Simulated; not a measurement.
**The selenium atom (triplet): density functionals in aug-cc-pVDZ**

Aim: run the selenium atom (triplet) with a set of functionals in one basis and compare levels, spin and time.

Computed with an electronic-structure code, Gaussian basis. Level: aug-cc-pVDZ, all electrons in the functionals, frozen cores in the correlation of double hybrids and RPA.

Plan: SPW92, PBE, BLYP, revPBE, r2SCAN, B97M-V, PBE0, B3LYP, r2SCANh, r2SCAN0, BHLYP, CAM-B3LYP, wB97X-V, wB97M-V, HSE06, B2PLYP, PBE-QIDH.

### Step 1. The atom

A free atom, in its lowest state of this spin that the program finds. No spin-orbit coupling is included. The filled d shell of Se may be among the frozen orbitals whatever the setting's name suggests; the logs give the count.

1 atom, charge 0, spin multiplicity 3.

No dispersion term is added; B97M-V, wB97X-V, wB97M-V hold VV10 nonlocal correlation. B3LYP takes the VWN-RPA correlation. HSE06 is the plane-wave form.

### Step 2. SPW92 (unrestricted)

Contents of in.yaml:

```yaml
crystal:
  periodic: [false, false, false]
  atoms:
    - {symbol: Se, position_ang: [0.000000, 0.000000, 0.000000]}
basis:
  gaussian: {orbitals: aug-cc-pVDZ}
magnetization: {spin_polarized: true, initial_magnetization: 2}
hamiltonian: {xc: {name: SPW92}}
```

On the command line:

```sh
dft run in.yaml --threads 1 --pin off --events-out ev --progress --plain --max-ram 2393MiB
```

Output:

```text
Functional definition: SPW92
  name "SPW92"
  cite "Dirac, Proc. Camb. Phil. Soc. 26, 376 (1930) doi:10.1017/S0305004100016108"
  cite "Slater, Phys. Rev. 81, 385 (1951) doi:10.1103/PhysRev.81.385"
  cite "Perdew & Wang, Phys. Rev. B 45, 13244 (1992) doi:10.1103/PhysRevB.45.13244"
  exchange = slater_x
  correlation = pw_c
336 factors; their error is unknown
mean field evaluation 1: about -65253.3410 eV, gradient 3.5e0 eV
mean field evaluation 2: about -65253.3149 eV, gradient 3.9e0 eV
mean field evaluation 4: about -65253.4118 eV, gradient 1.8e0 eV
mean field evaluation 8: about -65253.3820 eV, gradient 2.6e0 eV
mean field evaluation 16: about -65253.4301 eV, gradient 3.6e-2 eV
mean field evaluation 32: about -65253.3335 eV, gradient 3.4e0 eV
mean field -65253.43008332 eV, -2398.0193251987 hartree, gradient 3.5e-5 eV, S^2 2.001282; 3 other end points of the search recorded, 0 dependent functions left out
reference -65253.43012035 eV, -2398.0193265592 hartree; 18, 16 occupied and 18, 20 virtual orbitals, 336 factors
Total energy: -65253.43012035 eV, -2398.0193265592 hartree
```

Run time: 0.63 s. Hardware: 1 thread of Arm Neoverse V2, shared host.

From the report: ⟨S²⟩ of the determinant 2.001 (pure triplet: 2.00).

### Step 3. PBE (unrestricted)

in.yaml: that of step 2 with these lines changed.

```diff
@@ -7,2 +7,3 @@
 magnetization: {spin_polarized: true, initial_magnetization: 2}
-hamiltonian: {xc: {name: SPW92}}
+hamiltonian: {xc: {name: PBE}}
+output: {orbitals: {seedname: orbitals}}
```

Same command.

Output:

```text
Functional definition: PBE
  name "PBE"
  cite "Perdew, Burke & Ernzerhof, Phys. Rev. Lett. 77, 3865 (1996) doi:10.1103/PhysRevLett.77.3865"
  parent pbe
  parameter kappa = 0.804
  parameter beta = 0.06672455060314922
  exchange = pbe_x(kappa = kappa, mu = beta*pi^2/3)
  correlation = pbe_c(beta = beta)
336 factors; their error is unknown
mean field evaluation 1: about -65337.1648 eV, gradient 3.2e0 eV
mean field evaluation 2: about -65337.2320 eV, gradient 1.6e0 eV
mean field evaluation 4: about -65337.2530 eV, gradient 3.3e-2 eV
mean field evaluation 8: about -65337.2443 eV, gradient 1.5e-4 eV
mean field evaluation 16: about -65337.2443 eV, gradient 1.0e-4 eV
mean field evaluation 32: about -65337.2442 eV, gradient 6.8e-2 eV
mean field -65337.24430334 eV, -2401.0994409728 hartree, gradient 7.5e-6 eV, S^2 2.002045; 2 other end points of the search recorded, 0 dependent functions left out
reference -65337.24434447 eV, -2401.0994424843 hartree; 18, 16 occupied and 18, 20 virtual orbitals, 336 factors
Total energy: -65337.24434447 eV, -2401.0994424843 hartree
```

Wall time 0.93 s (1 thread of Arm Neoverse V2, shared host).

From the report: ⟨S²⟩ of the determinant 2.002 (pure triplet: 2.00).

### Step 4. BLYP (unrestricted)

in.yaml: that of step 3 with these lines changed.

```diff
@@ -7,3 +7,2 @@
 magnetization: {spin_polarized: true, initial_magnetization: 2}
-hamiltonian: {xc: {name: PBE}}
-output: {orbitals: {seedname: orbitals}}
+hamiltonian: {xc: {name: BLYP}}
```

The command is unchanged.

Output:

```text
Functional definition: BLYP
  name "BLYP"
  cite "Becke, Phys. Rev. A 38, 3098 (1988) doi:10.1103/PhysRevA.38.3098"
  cite "Lee, Yang & Parr, Phys. Rev. B 37, 785 (1988) doi:10.1103/PhysRevB.37.785"
  parameter beta = 0.0042
  parameter a = 0.04918
  parameter b = 0.132
  parameter c = 0.2533
  parameter d = 0.349
  exchange = b88_x(beta = beta)
  correlation = lyp_c(a = a, b = b, c = c, d = d)
336 factors; their error is unknown
mean field evaluation 1: about -65348.1410 eV, gradient 3.4e0 eV
mean field evaluation 2: about -65348.1083 eV, gradient 3.9e0 eV
mean field evaluation 4: about -65348.2101 eV, gradient 1.7e0 eV
mean field evaluation 8: about -65348.2332 eV, gradient 5.9e-1 eV
mean field evaluation 16: about -65348.2276 eV, gradient 1.0e-4 eV
mean field evaluation 32: about -65348.2276 eV, gradient 1.5e-4 eV
mean field -65348.22762427 eV, -2401.5030705722 hartree, gradient 1.1e-6 eV, S^2 2.001732; 3 other end points of the search recorded, 0 dependent functions left out
reference -65348.22784889 eV, -2401.5030788270 hartree; 18, 16 occupied and 18, 20 virtual orbitals, 336 factors
Total energy: -65348.22784889 eV, -2401.5030788270 hartree
```

It took 1.2 s on 1 thread of Arm Neoverse V2, shared host.

From the report: ⟨S²⟩ of the determinant 2.002 (pure triplet: 2.00).

### Step 5. revPBE (unrestricted)

in.yaml: that of step 4 with these lines changed.

```diff
@@ -7,2 +7,2 @@
 magnetization: {spin_polarized: true, initial_magnetization: 2}
-hamiltonian: {xc: {name: BLYP}}
+hamiltonian: {xc: {name: revPBE}}
```

The command is unchanged.

Output:

```text
Functional definition: revPBE
  name "revPBE"
  cite "Zhang & Yang, Phys. Rev. Lett. 80, 890 (1998) doi:10.1103/PhysRevLett.80.890"
  cite "Perdew, Burke & Ernzerhof, Phys. Rev. Lett. 77, 3865 (1996) doi:10.1103/PhysRevLett.77.3865"
  parameter kappa = 1.245
  parameter beta = 0.06672455060314922
  exchange = pbe_x(kappa = kappa, mu = beta*pi^2/3)
  correlation = pbe_c(beta = beta)
336 factors; their error is unknown
mean field evaluation 1: about -65341.7061 eV, gradient 3.1e0 eV
mean field evaluation 2: about -65341.7729 eV, gradient 1.5e0 eV
mean field evaluation 4: about -65341.7914 eV, gradient 3.6e-2 eV
mean field evaluation 8: about -65341.7827 eV, gradient 2.0e-4 eV
mean field evaluation 16: about -65341.7827 eV, gradient 1.2e-4 eV
mean field -65341.78270912 eV, -2401.2662243090 hartree, gradient 9.5e-6 eV, S^2 2.002438; 2 other end points of the search recorded, 0 dependent functions left out
reference -65341.78276019 eV, -2401.2662261858 hartree; 18, 16 occupied and 18, 20 virtual orbitals, 336 factors
Total energy: -65341.78276019 eV, -2401.2662261858 hartree
```

Wall time 0.78 s (1 thread of Arm Neoverse V2, shared host).

From the report: ⟨S²⟩ of the determinant 2.002 (pure triplet: 2.00).

### Step 6. r2SCAN (unrestricted)

in.yaml: that of step 5 with these lines changed.

```diff
@@ -7,2 +7,2 @@
 magnetization: {spin_polarized: true, initial_magnetization: 2}
-hamiltonian: {xc: {name: revPBE}}
+hamiltonian: {xc: {name: r2SCAN}}
```

Launched as before.

Output (excerpt; [...] marks lines left out):

```text
Functional definition: r2SCAN
  name "r2SCAN"
  cite "Furness, Kaplan, Ning, Perdew & Sun, J. Phys. Chem. Lett. 11, 8208 (2020) doi:10.1021/acs.jpclett.0c02405"
  cite "Furness, Kaplan, Ning, Perdew & Sun, J. Phys. Chem. Lett. 11, 9248 (2020) doi:10.1021/acs.jpclett.0c03077"
  parent r2scan
[...]
336 factors; their error is unknown
[...]
mean field -65346.76463158 eV, -2401.4493065825 hartree, gradient 1.1e-5 eV, S^2 2.004196; 5 other end points of the search recorded, 0 dependent functions left out
reference -65346.76465408 eV, -2401.4493074094 hartree; 18, 16 occupied and 18, 20 virtual orbitals, 336 factors
Total energy: -65346.76465408 eV, -2401.4493074094 hartree
```

Wall time 3.4 s (1 thread of Arm Neoverse V2, shared host).

From the report: ⟨S²⟩ of the determinant 2.004 (pure triplet: 2.00).

### Step 7. B97M-V (unrestricted)

in.yaml: that of step 6 with these lines changed.

```diff
@@ -7,2 +7,2 @@
 magnetization: {spin_polarized: true, initial_magnetization: 2}
-hamiltonian: {xc: {name: r2SCAN}}
+hamiltonian: {xc: {name: B97M-V}}
```

The command is unchanged.

Output (excerpt; [...] marks lines left out):

```text
Functional definition: B97M-V
  name "B97M-V"
  cite "Mardirossian & Head-Gordon, J. Chem. Phys. 142, 074111 (2015) doi:10.1063/1.4907719"
  cite "Becke, J. Chem. Phys. 107, 8554 (1997) doi:10.1063/1.475007"
  cite "Vydrov & Van Voorhis, J. Chem. Phys. 133, 244103 (2010) doi:10.1063/1.3521275"
  # Of w^i u^j: cxij and so on, Table III.
[...]
  gx(w, u) = cx00 + cx01*u + cx02*u^2 + (cx10 + cx11*u)*w
  gss(w, u) = css00 + css02*u^2 + css10*w + (css32*w^3 + css42*w^4)*u^2
  gos(w, u) = cos00 + cos01*u + cos03*u^3 + cos10*w + cos32*w^3*u^2
[...]
      + integral(e_c_pw_mod_opposite_spin*gos(b97_w_opposite, b97_u_opposite)) + vv10(b, c)
336 factors; their error is unknown
[...]
mean field -65335.12680273 eV, -2401.0216242608 hartree, gradient 5.9e-6 eV, S^2 2.004082; 2 other end points of the search recorded, 0 dependent functions left out
reference -65335.12686477 eV, -2401.0216265408 hartree; 18, 16 occupied and 18, 20 virtual orbitals, 336 factors
Total energy: -65335.12686477 eV, -2401.0216265408 hartree
```

Run time: 3.4 s. Hardware: 1 thread of Arm Neoverse V2, shared host.

From the report: ⟨S²⟩ of the determinant 2.004 (pure triplet: 2.00).

### Step 8. PBE0 (unrestricted)

in.yaml: that of step 7 with these lines changed.

```diff
@@ -7,2 +7,3 @@
 magnetization: {spin_polarized: true, initial_magnetization: 2}
-hamiltonian: {xc: {name: B97M-V}}
+hamiltonian: {xc: {name: PBE0}}
+output: {orbitals: {seedname: orbitals}}
```

Launched as before.

Output:

```text
Functional definition: PBE0
  name "PBE0"
  cite "Adamo & Barone, J. Chem. Phys. 110, 6158 (1999) doi:10.1063/1.478522"
  cite "Perdew, Burke & Ernzerhof, Phys. Rev. Lett. 77, 3865 (1996) doi:10.1103/PhysRevLett.77.3865"
  parent pbe
  parameter a = 0.25
  parameter kappa = 0.804
  parameter beta = 0.06672455060314922
  exchange = (1 - a)*pbe_x(kappa = kappa, mu = beta*pi^2/3) + a*exact_x
  correlation = pbe_c(beta = beta)
243 factors; integrals over basis functions are off by at most 2.0e-5 eV
mean field evaluation 1: about -65339.3714 eV, gradient 2.5e0 eV
mean field evaluation 2: about -65339.4239 eV, gradient 7.1e-1 eV
mean field evaluation 4: about -65339.4270 eV, gradient 2.9e-2 eV
mean field evaluation 8: about -65339.4271 eV, gradient 4.8e-4 eV
mean field -65339.42708976 eV, -2401.1796568944 hartree, gradient 2.6e-5 eV, S^2 2.002944; 0 other end points of the search recorded, 0 dependent functions left out
reference -65339.42712138 eV, -2401.1796580564 hartree; 18, 16 occupied and 18, 20 virtual orbitals, 243 factors
Total energy: -65339.42712138 eV, -2401.1796580564 hartree
```

It took 0.45 s on 1 thread of Arm Neoverse V2, shared host.

From the report: ⟨S²⟩ of the determinant 2.003 (pure triplet: 2.00).

### Step 9. B3LYP (unrestricted)

in.yaml: that of step 8 with these lines changed.

```diff
@@ -7,3 +7,2 @@
 magnetization: {spin_polarized: true, initial_magnetization: 2}
-hamiltonian: {xc: {name: PBE0}}
-output: {orbitals: {seedname: orbitals}}
+hamiltonian: {xc: {name: B3LYP}}
```

The command is unchanged.

Output (excerpt; [...] marks lines left out):

```text
Functional definition: B3LYP
  name "B3LYP"
  cite "Stephens, Devlin, Chabalowski & Frisch, J. Phys. Chem. 98, 11623 (1994) doi:10.1021/j100096a001"
  cite "Becke, Phys. Rev. A 38, 3098 (1988) doi:10.1103/PhysRevA.38.3098"
  cite "Lee, Yang & Parr, Phys. Rev. B 37, 785 (1988) doi:10.1103/PhysRevB.37.785"
  cite "Vosko, Wilk & Nusair, Can. J. Phys. 58, 1200 (1980) doi:10.1139/p80-159"
[...]
243 factors; integrals over basis functions are off by at most 2.0e-5 eV
[...]
mean field -65348.15088311 eV, -2401.5002503868 hartree, gradient 1.3e-5 eV, S^2 2.002254; 2 other end points of the search recorded, 0 dependent functions left out
reference -65348.15105856 eV, -2401.5002568344 hartree; 18, 16 occupied and 18, 20 virtual orbitals, 243 factors
Total energy: -65348.15105856 eV, -2401.5002568344 hartree
```

Wall time 1.1 s (1 thread of Arm Neoverse V2, shared host).

From the report: ⟨S²⟩ of the determinant 2.002 (pure triplet: 2.00).

### Step 10. r2SCANh (unrestricted)

in.yaml: that of step 9 with these lines changed.

```diff
@@ -7,2 +7,2 @@
 magnetization: {spin_polarized: true, initial_magnetization: 2}
-hamiltonian: {xc: {name: B3LYP}}
+hamiltonian: {xc: {name: r2SCANh}}
```

Same command.

Output (excerpt; [...] marks lines left out):

```text
Functional definition: r2SCANh
  name "r2SCANh"
  cite "Bursch, Neugebauer, Ehlert & Grimme, J. Chem. Phys. 156, 134105 (2022) doi:10.1063/5.0086040"
  cite "Furness, Kaplan, Ning, Perdew & Sun, J. Phys. Chem. Lett. 11, 8208 (2020) doi:10.1021/acs.jpclett.0c02405"
  cite "Furness, Kaplan, Ning, Perdew & Sun, J. Phys. Chem. Lett. 11, 9248 (2020) doi:10.1021/acs.jpclett.0c03077"
  parent r2scan
[...]
243 factors; integrals over basis functions are off by at most 2.0e-5 eV
[...]
mean field -65346.73404020 eV, -2401.4481823702 hartree, gradient 1.2e-5 eV, S^2 2.004386; 2 other end points of the search recorded, 0 dependent functions left out
reference -65346.73406039 eV, -2401.4481831122 hartree; 18, 16 occupied and 18, 20 virtual orbitals, 243 factors
Total energy: -65346.73406039 eV, -2401.4481831122 hartree
```

Run time: 2.5 s. Hardware: 1 thread of Arm Neoverse V2, shared host.

From the report: ⟨S²⟩ of the determinant 2.004 (pure triplet: 2.00).

(Continued in part 2 of 2.)
